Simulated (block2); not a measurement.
**DMRG/def2-SVP run of H2 (hydrogen)**

Aim: the vertical electron affinity of H2 (hydrogen) at DMRG/def2-SVP, from 2 runs. 

Program for the calculation: block2 0.5.4.

4 further runs of the same task are left out: 4 set aside as unsound or not needed.

**Experimental background.**

H₂ is two protons held by a single σ bond made of one electron pair, and its light nuclei make zero-point motion and isotopic mass matter in almost every measured energy. Coulomb explosion imaging of a supersonic jet gives an equilibrium distance of 1.34 a.u., from a Morse fit to the measured potential [9]. This is unusually short against the accepted value of about 1.4 a.u. and is a poor test of a calculated bond length.

The strength of the bond has been measured very precisely in D₂. Laser spectroscopy of a supersonic beam gives an adiabatic ionization energy of 124745.39374 ± 0.00003 cm⁻¹ between rovibrational ground levels, and a thermochemical cycle then gives D₀ = 36748.36228 ± 0.00003 cm⁻¹ for the centroid of the N = 0 level [5]. The static well depth of D₂ is greater than D₀ by the zero-point energy, roughly 0.19 eV. The static adiabatic ionization energy lies above the measured one by roughly 0.09 eV, because the ion is more weakly bound and has less zero-point energy.

Rotation of H₂ appears in the Raman spectrum of para-enriched gas at about 3 bar and room temperature, with lines at 355 (J = 0→2), 586 (1→3), 812 (2→4) and 1032 cm⁻¹ (3→5) [6]. High in the ground-state well, the v = 11 levels of H₂ with J = 1, 3, 4 and 5 lie at 32937.7554 ± 0.0016, 33186.4791 ± 0.0016, 33380.1025 ± 0.0033 and 33615.5371 ± 0.0018 cm⁻¹ above v = 0, J = 0; they were extracted from two-photon EF–X transitions using known EF level energies [7]. They test the anharmonic part of the potential, not a harmonic frequency.

Electronic excitation weakens the bond. In VUV absorption of D₂, the B state has its v = 0 and v = 1 levels (J = 0) at 90633.47 and 91575.79 cm⁻¹ above the ground level, each ± 0.03 cm⁻¹ [4], a much smaller vibrational spacing than in the ground state. The C ¹Πᵤ⁻ level with v = 0, J = 1 lies at 99424.672 ± 0.006 cm⁻¹, an earlier laser value quoted in [4]. The Q(1) line of the D–X (0,0) band of D₂ is at 113162.66 ± 0.06 cm⁻¹ [8].

Electron energy loss shows broader envelopes. Fits averaged over beam energies of 14–25 keV put the main excitation peak at 12.67 ± 0.02 eV in H₂ and 12.80 ± 0.04 eV in D₂, for gas at about 30 K [2]. A fit with three excitation peaks at 18.6 keV, on gas with 96 % D₂, gives 11.793 ± 0.020, 12.730 ± 0.005 and 14.875 ± 0.011 eV [3]. The two D₂ values near 12.8 eV are not the same quantity: the first is the only excitation peak in its fit, the second is one of three.

The closed shell interacts only weakly with rare gases. At room temperature, the second virial coefficient of the deuteron shielding of dilute D₂, after subtraction of an estimated bulk susceptibility term, is −0.55 ± 0.20 in He, 0.27 ± 0.09 in Ne and −3.78 ± 0.62 ppm mL/mol in Ar [1]. The Ne value is a small difference of two large terms and is opposite in sign to the calculated −0.38 ppm mL/mol, so its sign is not secure.

Sources

[1] "Weak intermolecular interactions in gas-phase NMR" (2011, arXiv:1107.5261)
[2] "Electron scattering on hydrogen and deuterium molecules at 14-25 keV by the "Troitsk nu-mass" experiment" (2016, arXiv:1603.04243)
[3] "Precision measurement of the electron energy-loss function in tritium and deuterium gas for the KATRIN experiment" (2021, arXiv:2105.06930)
[4] "VUV Fourier-transform absorption study of the Lyman and Werner bands in D2" (2012, arXiv:1204.3024)
[5] "Improved Ionization and Dissociation Energies of the Deuterium Molecule" (2022, arXiv:2202.00532)
[6] "Reconversion of Parahydrogen Gas in Surfactant-Coated Glass NMR Tubes" (2023, doi:10.3390/molecules28052329)
[7] "Precision measurements and test of molecular theory in highly excited vibrational states of H2 (v = 11)" (2016, doi:10.1007/s00340-016-6570-1)
[8] "VUV Spectroscopic Study of the D^1\Pi State of Molecular Deuterium" (2013, arXiv:1301.0415)
[9] "Determination of the He-He, Ne-Ne, Ar-Ar, and H$_{2}$ interaction potential by wave function imaging" (2018, arXiv:1802.02787)

This is context; the session makes no direct comparison.

### 1 The system as given

H2: 2 atoms, total charge 0, spin state singlet. SMILES: `[H][H]`. The shape is that of a PBE0-D4/def2-TZVP optimisation.

Bond lengths: H1–H2 0.746 Å.

### 2 The energy at DMRG/def2-SVP

Input file run_dmrg.py:

```python
import numpy as np
from pyscf import cc, dft, gto, mcscf, scf
from pyblock2._pyscf.ao2mo import integrals as itg
from pyblock2.driver.core import DMRGDriver, SymmetryTypes
from scipy.stats import linregress

geom = """
H      0.319300    -0.099200     0.165500
H     -0.319300     0.099200    -0.165500
"""
mol = gto.M(
    atom=geom,
    basis="def2-svp",
    verbose=3,
)
print("basis functions: %d" % (mol.nao))
mf = scf.RHF(mol)
mf.conv_tol = 1e-10
mf.max_cycle = 200
mf.kernel()
if not mf.converged:
    mf = mf.newton().run(mf.mo_coeff, mf.mo_occ)
print("E(SCF): %.10f" % (mf.e_tot))
# a few density functionals on the same geometry and basis
ks = dft.RKS(mol, xc="camb3lyp").set(conv_tol=1e-9, verbose=3).run()
if ks.converged:
    print("E(CAM-B3LYP): %.8f" % (ks.e_tot))
ks = dft.RKS(mol, xc="tpssh").set(conv_tol=1e-9, verbose=3).run()
if ks.converged:
    print(f"E(TPSSh): {ks.e_tot:.8f}")
ks = dft.RKS(mol, xc="wb97x").set(conv_tol=1e-9, verbose=3).run()
if ks.converged:
    print("E(wB97X): %.8f" % (ks.e_tot))
# CCSD natural orbitals
occ_no, mo = mcscf.addons.make_natural_orbitals(cc.CCSD(mf, frozen=0).run())
mf.mo_coeff = mo
ncas, n_elec, spin, ecore, h1e, g2e, orb_sym = itg.get_rhf_integrals(mf, ncore=0, ncas=10, pg_symm=False, g2e_symm=1)
dmrg = DMRGDriver(scratch="./tmp", symm_type=SymmetryTypes.SU2, stack_mem=1500 << 20, n_threads=1)
# order the orbitals along the chain
idx = dmrg.orbital_reordering(h1e, g2e, method="fiedler")
print("orbital order:", idx.tolist())
h1e = h1e[np.ix_(idx, idx)]
g2e = g2e[np.ix_(idx, idx, idx, idx)]
orb_sym = np.array(orb_sym)[idx]
dmrg.initialize_system(n_sites=ncas, n_elec=n_elec, spin=spin, orb_sym=orb_sym)
mpo = dmrg.get_qc_mpo(h1e=h1e, g2e=g2e, ecore=ecore, iprint=1)
occs = np.array([1.8] * 1 + [0.2] * 9)[idx]
psi = dmrg.get_random_mps(tag="GS", bond_dim=25, nroots=1, occs=occs)
bond_dims = [25] * 4 + [50] * 2 + [75] * 4 + [100] * 2
noises = [0.001] * 4 + [0.0001] * 2 + [0.0001] * 4 + [1e-05] * 2 + [0]
thrds = [1e-07] * 12
e = dmrg.dmrg(mpo, psi, n_sweeps=18, tol=1e-06, bond_dims=bond_dims, noises=noises, thrds=thrds, iprint=1)
ms, dws, es = dmrg.get_dmrg_results()
print("discarded weight: %.3e" % (dws[-1]))
print("total energy: %.10f" % (e))
dm1 = dmrg.get_1pdm(psi)
print("NOONs:", np.round(np.linalg.eigvalsh(dm1)[::-1], 5).tolist())
c_act = mf.mo_coeff[:, 0:10][:, idx]
dm_ao = c_act @ dm1 @ c_act.T
print("dipole / D:", np.round(scf.hf.dip_moment(mol, dm_ao, verbose=0), 4).tolist())
print(f"max block entropy: {max(dmrg.get_bipartite_entanglement(psi)):.4f}")
csf, coef = dmrg.get_csf_coefficients(psi, cutoff=0.08, iprint=1)
print(f"leading coefficient squared: {np.max(np.abs(coef)) ** 2:.4f}")
# extrapolation to zero discarded weight
psi = dmrg.adjust_mps(psi, dot=2)[0]
back = [90, 75, 60, 45]
dmrg.dmrg(mpo, psi, n_sweeps=4 * len(back), tol=0, bond_dims=[m for m in back for _ in range(4)], noises=[0] * (4 * len(back)), thrds=[1e-9] * (4 * len(back)), iprint=1)
ms, dws, es = dmrg.get_dmrg_results()
ms, dws, es = ms[3::4], dws[3::4], np.array(es)[3::4, 0]
fit = linregress(dws, es)
print("bond dimensions:", np.round(ms, 1).tolist())
print("DW(M):", np.round(dws, 12).tolist())
print("E(M):", np.round(es, 9).tolist())
print("extrapolated energy: %.8f" % (fit.intercept))
print("extrapolation error: %.3e" % (abs(fit.intercept - es.min()) / 5))
# exact diagonalisation in the same space
ci = mcscf.CASCI(mf, 10, (1, 1))
ci.fix_spin_(ss=0)
ci.fcisolver.conv_tol = 1e-10
ci.fcisolver.max_cycle = 200
ci.kernel()
print("E(FCI): %.10f" % (ci.e_tot))
```

Launch:

```
$ python run_dmrg.py
```

Standard output:

```text
basis functions: 10
converged SCF energy = -1.12892812660069
E(SCF): -1.1289281266
converged SCF energy = -1.16534171442572
E(CAM-B3LYP): -1.16534171
converged SCF energy = -1.17526623050106
E(TPSSh): -1.17526623
converged SCF energy = -1.16688360732332
E(wB97X): -1.16688361
E(CCSD) = -1.163449921004454  E_corr = -0.03452179440376253
orbital order: [9, 8, 2, 5, 1, 0, 4, 3, 6, 7]
integral symmetrize error =  0.0
integral cutoff error =  0.0
mpo terms =       6148

Build MPO | Nsites =    10 | Nterms =       6148 | Algorithm = FastBIP | Cutoff = 1.00e-20
 Site =     0 /    10 .. Mmpo =    14 DW = 0.00e+00 NNZ =       14 SPT = 0.0000 Tmvc = 0.002 T = 0.004
 Site =     1 /    10 .. Mmpo =    42 DW = 0.00e+00 NNZ =      179 SPT = 0.6956 Tmvc = 0.002 T = 0.005
 Site =     2 /    10 .. Mmpo =    64 DW = 0.00e+00 NNZ =      349 SPT = 0.8702 Tmvc = 0.002 T = 0.007
 Site =     3 /    10 .. Mmpo =    94 DW = 0.00e+00 NNZ =      575 SPT = 0.9044 Tmvc = 0.002 T = 0.008
 Site =     4 /    10 .. Mmpo =   132 DW = 0.00e+00 NNZ =      803 SPT = 0.9353 Tmvc = 0.002 T = 0.008
 Site =     5 /    10 .. Mmpo =    94 DW = 0.00e+00 NNZ =     2815 SPT = 0.7731 Tmvc = 0.001 T = 0.009
 Site =     6 /    10 .. Mmpo =    64 DW = 0.00e+00 NNZ =      575 SPT = 0.9044 Tmvc = 0.001 T = 0.003
 Site =     7 /    10 .. Mmpo =    42 DW = 0.00e+00 NNZ =      349 SPT = 0.8702 Tmvc = 0.000 T = 0.002
 Site =     8 /    10 .. Mmpo =    14 DW = 0.00e+00 NNZ =      179 SPT = 0.6956 Tmvc = 0.000 T = 0.001
 Site =     9 /    10 .. Mmpo =     1 DW = 0.00e+00 NNZ =       14 SPT = 0.0000 Tmvc = 0.000 T = 0.000
Ttotal =      0.047 Tmvc-total = 0.012 MPO bond dimension =   132 MaxDW = 0.00e+00
NNZ =         5852 SIZE =        43428 SPT = 0.8652

Rank =     0 Ttotal =      0.049 MPO method = FastBipartite bond dimension =     132 NNZ =         5852 SIZE =        43428 SPT = 0.8652

Sweep =    0 | Direction =  forward | Bond dimension =   25 | Noise =  1.00e-03 | Dav threshold =  1.00e-07
Time elapsed =      0.115 | E =      -1.1571298321 | DW = 5.09258e-21

Sweep =    1 | Direction = backward | Bond dimension =   25 | Noise =  1.00e-03 | Dav threshold =  1.00e-07
Time elapsed =      0.295 | E =      -1.1634496541 | DE = -6.32e-03 | DW = 4.96174e-21

Sweep =    2 | Direction =  forward | Bond dimension =   25 | Noise =  1.00e-03 | Dav threshold =  1.00e-07
Time elapsed =      0.470 | E =      -1.1634499090 | DE = -2.55e-07 | DW = 8.08562e-21

Sweep =    3 | Direction = backward | Bond dimension =   25 | Noise =  1.00e-03 | Dav threshold =  1.00e-07
Time elapsed =      0.679 | E =      -1.1634499090 | DE = -2.44e-15 | DW = 2.22637e-22

Sweep =    4 | Direction =  forward | Bond dimension =   50 | Noise =  1.00e-04 | Dav threshold =  1.00e-07
Time elapsed =      0.906 | E =      -1.1634499090 | DE = 2.22e-16 | DW = 1.01708e-20

Sweep =    5 | Direction = backward | Bond dimension =   50 | Noise =  1.00e-04 | Dav threshold =  1.00e-07
Time elapsed =      1.064 | E =      -1.1634499090 | DE = 1.78e-15 | DW = 5.86780e-21

Sweep =    6 | Direction =  forward | Bond dimension =   75 | Noise =  1.00e-04 | Dav threshold =  1.00e-07
Time elapsed =      1.250 | E =      -1.1634499090 | DE = 0.00e+00 | DW = 3.95931e-21

Sweep =    7 | Direction = backward | Bond dimension =   75 | Noise =  1.00e-04 | Dav threshold =  1.00e-07
Time elapsed =      1.431 | E =      -1.1634499090 | DE = -6.66e-16 | DW = 5.87376e-21

Sweep =    8 | Direction =  forward | Bond dimension =   75 | Noise =  1.00e-04 | Dav threshold =  1.00e-07
Time elapsed =      1.579 | E =      -1.1634499090 | DE = 2.22e-16 | DW = 9.63431e-21

Sweep =    9 | Direction = backward | Bond dimension =   75 | Noise =  1.00e-04 | Dav threshold =  1.00e-07
Time elapsed =      1.738 | E =      -1.1634499090 | DE = 6.66e-16 | DW = 6.25929e-21

Sweep =   10 | Direction =  forward | Bond dimension =  100 | Noise =  1.00e-05 | Dav threshold =  1.00e-07
Time elapsed =      1.939 | E =      -1.1634499090 | DE = 6.66e-16 | DW = 9.91835e-21

Sweep =   11 | Direction = backward | Bond dimension =  100 | Noise =  1.00e-05 | Dav threshold =  1.00e-07
Time elapsed =      2.140 | E =      -1.1634499090 | DE = -2.66e-15 | DW = 5.59613e-21

Sweep =   12 | Direction =  forward | Bond dimension =  100 | Noise =  0.00e+00 | Dav threshold =  1.00e-07
Time elapsed =      2.352 | E =      -1.1634499090 | DE = 2.22e-16 | DW = 7.99650e-21

discarded weight: 7.997e-21
total energy: -1.1634499090
NOONs: [1.96679, 0.02082, 0.00614, 0.00279, 0.00279, 0.0002, 0.00015, 0.00015, 0.00015, 1e-05]
dipole / D: [0.0, 0.0, -0.0]
max block entropy: 0.0722
mps center changed (temporarily)
DTRIE T =      0.001
Number of CSF =          2 (cutoff =      0.08)
Sum of weights of included CSF =    0.993805119146797

CSF          0 0000020000  =    0.991661684728938
CSF          1 0000200000  =   -0.102040296880008
leading coefficient squared: 0.9834

Sweep =    0 | Direction = backward | Bond dimension =   90 | Noise =  0.00e+00 | Dav threshold =  1.00e-09
Time elapsed =      0.174 | E =      -1.1634499146 | DW = 8.49219e-21

Sweep =    1 | Direction =  forward | Bond dimension =   90 | Noise =  0.00e+00 | Dav threshold =  1.00e-09
Time elapsed =      0.323 | E =      -1.1634499146 | DE = -2.22e-16 | DW = 5.89108e-21

Sweep =    2 | Direction = backward | Bond dimension =   90 | Noise =  0.00e+00 | Dav threshold =  1.00e-09
Time elapsed =      0.456 | E =      -1.1634499146 | DE = 0.00e+00 | DW = 3.88646e-27

Sweep =    3 | Direction =  forward | Bond dimension =   90 | Noise =  0.00e+00 | Dav threshold =  1.00e-09
Time elapsed =      0.587 | E =      -1.1634499146 | DE = -6.66e-16 | DW = 3.10185e-25

Sweep =    4 | Direction = backward | Bond dimension =   75 | Noise =  0.00e+00 | Dav threshold =  1.00e-09
Time elapsed =      0.731 | E =      -1.1634499146 | DE = 0.00e+00 | DW = 5.21483e-21

Sweep =    5 | Direction =  forward | Bond dimension =   75 | Noise =  0.00e+00 | Dav threshold =  1.00e-09
Time elapsed =      0.897 | E =      -1.1634499146 | DE = 8.88e-16 | DW = 6.75673e-21

Sweep =    6 | Direction = backward | Bond dimension =   75 | Noise =  0.00e+00 | Dav threshold =  1.00e-09
Time elapsed =      1.018 | E =      -1.1634499146 | DE = -2.22e-16 | DW = 4.84706e-21

Sweep =    7 | Direction =  forward | Bond dimension =   75 | Noise =  0.00e+00 | Dav threshold =  1.00e-09
Time elapsed =      1.159 | E =      -1.1634499146 | DE = 2.22e-16 | DW = 1.72537e-27

Sweep =    8 | Direction = backward | Bond dimension =   60 | Noise =  0.00e+00 | Dav threshold =  1.00e-09
Time elapsed =      1.320 | E =      -1.1634499146 | DE = -1.11e-15 | DW = 8.00257e-22

Sweep =    9 | Direction =  forward | Bond dimension =   60 | Noise =  0.00e+00 | Dav threshold =  1.00e-09
Time elapsed =      1.495 | E =      -1.1634499146 | DE = 2.22e-16 | DW = 7.83150e-21

Sweep =   10 | Direction = backward | Bond dimension =   60 | Noise =  0.00e+00 | Dav threshold =  1.00e-09
Time elapsed =      1.676 | E =      -1.1634499146 | DE = 4.44e-16 | DW = 4.78489e-21

Sweep =   11 | Direction =  forward | Bond dimension =   60 | Noise =  0.00e+00 | Dav threshold =  1.00e-09
Time elapsed =      1.846 | E =      -1.1634499146 | DE = 0.00e+00 | DW = 3.25799e-24

Sweep =   12 | Direction = backward | Bond dimension =   45 | Noise =  0.00e+00 | Dav threshold =  1.00e-09
Time elapsed =      2.023 | E =      -1.1634499146 | DE = -2.22e-16 | DW = 4.69435e-23

Sweep =   13 | Direction =  forward | Bond dimension =   45 | Noise =  0.00e+00 | Dav threshold =  1.00e-09
Time elapsed =      2.152 | E =      -1.1634499146 | DE = 0.00e+00 | DW = 2.42245e-21

Sweep =   14 | Direction = backward | Bond dimension =   45 | Noise =  0.00e+00 | Dav threshold =  1.00e-09
Time elapsed =      2.293 | E =      -1.1634499146 | DE = 0.00e+00 | DW = 7.48543e-23

Sweep =   15 | Direction =  forward | Bond dimension =   45 | Noise =  0.00e+00 | Dav threshold =  1.00e-09
Time elapsed =      2.452 | E =      -1.1634499146 | DE = 6.66e-16 | DW = 5.36087e-21

bond dimensions: [90, 75, 60, 45]
DW(M): [0.0, 0.0, 0.0, 0.0]
E(M): [-1.163449915, -1.163449915, -1.163449915, -1.163449915]
extrapolated energy: -1.16344991
extrapolation error: 4.441e-17
CASCI E = -1.16344991492236  E(CI) = -1.87266415627593  S^2 = 0.0000000
E(FCI): -1.1634499149
```

It took 12 s on 1 thread of Intel Xeon at 2.50GHz (Skylake/Cascade Lake), shared host; peak memory 0.28 GiB.

[end of part 1 of 2]
